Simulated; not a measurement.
## AlBW under changes of volume

One of the cells (11.509 Å³/atom); the others are scaled copies at fixed shape and fractional positions:

```xyz
6
Lattice="1.6008 -6.9530 0.0000 1.6008 6.9530 0.0000 0.0000 0.0000 3.1020" Properties=species:S:1:pos:R:3 pbc="T T T"
Al    1.6017   -2.7398    0.7489
Al    1.6019    2.7828    2.3290
B     1.6210   -0.5098    0.7971
B     1.5988    0.5148    2.3392
W     1.5561    5.6964    2.3620
W     1.6253   -5.7445    0.7298
```

```yaml
Program: an electronic-structure code
Functional: PBE
Potentials_or_basis: all-electron LAPW, scalar-relativistic
Cutoff: 284 eV (chosen from the basis error)
Basis_error_allowed: 0.001 eV/atom
k_mesh: 9 × 9 × 9
Occupations: fermi-dirac, width 0.05 eV
Spin: no spin polarisation
```

| volume (Å³/atom) | energy over the lowest point (meV/atom) | pressure (GPa) | largest force (eV/Å) |
| --- | --- | --- | --- |
| 10.818 | ? | ? | ? |
| 11.048 | 37.80 | 17.6 | 1.796 |
| 11.279 | 17.09 | 11.4 | 1.592 |
| 11.509 | 4.75 | 5.9 | 1.405 |
| 11.739 | 0.00 | 0.9 | 1.234 |
| 11.969 | 2.11 | -3.7 | 1.079 |
| 12.199 | 10.42 | -7.8 | 0.940 |

Task: What does the run at 10.818 Å³/atom give?

Result: Energy over the lowest point 67.78 meV/atom; pressure 24.3 GPa; largest force 2.017 eV/Å.

Worked out: A Birch-Murnaghan fit of order 3 (a polynomial in V^(-2/3)) to the other rows has its minimum at 11.78 Å³/atom with B0 = V·E''(V) = 240 GPa and B' = 3.9 at fixed shape and positions, which overstates the stiffness. It gives 67.63 meV/atom at 10.818 Å³/atom, against the run's 67.78, and -dE/dV = 24.2 GPa, against 24.3.

Energies are extrapolated to zero smearing.

Caveats: forces of over 1 eV/Å show positions far from the minimum, so gaps and moduli don't describe the material at rest (some runs).

The runs don't all hold the same shells in valence.

Time and hardware: 7 timed runs behind this (PBE single point; inputs of 6 atoms) took 5.5 to 6.9 min of wall time each (median 6.1 min), on 4 threads of AMD EPYC 7R43 (Zen 3). Launch command: `dft run input.yaml --threads 4 --pin off --max-ram 12288MiB --backend cpu --events-out ev --progress --plain --runs-dir out`. The hosts were shared with other jobs. The program was a development build.
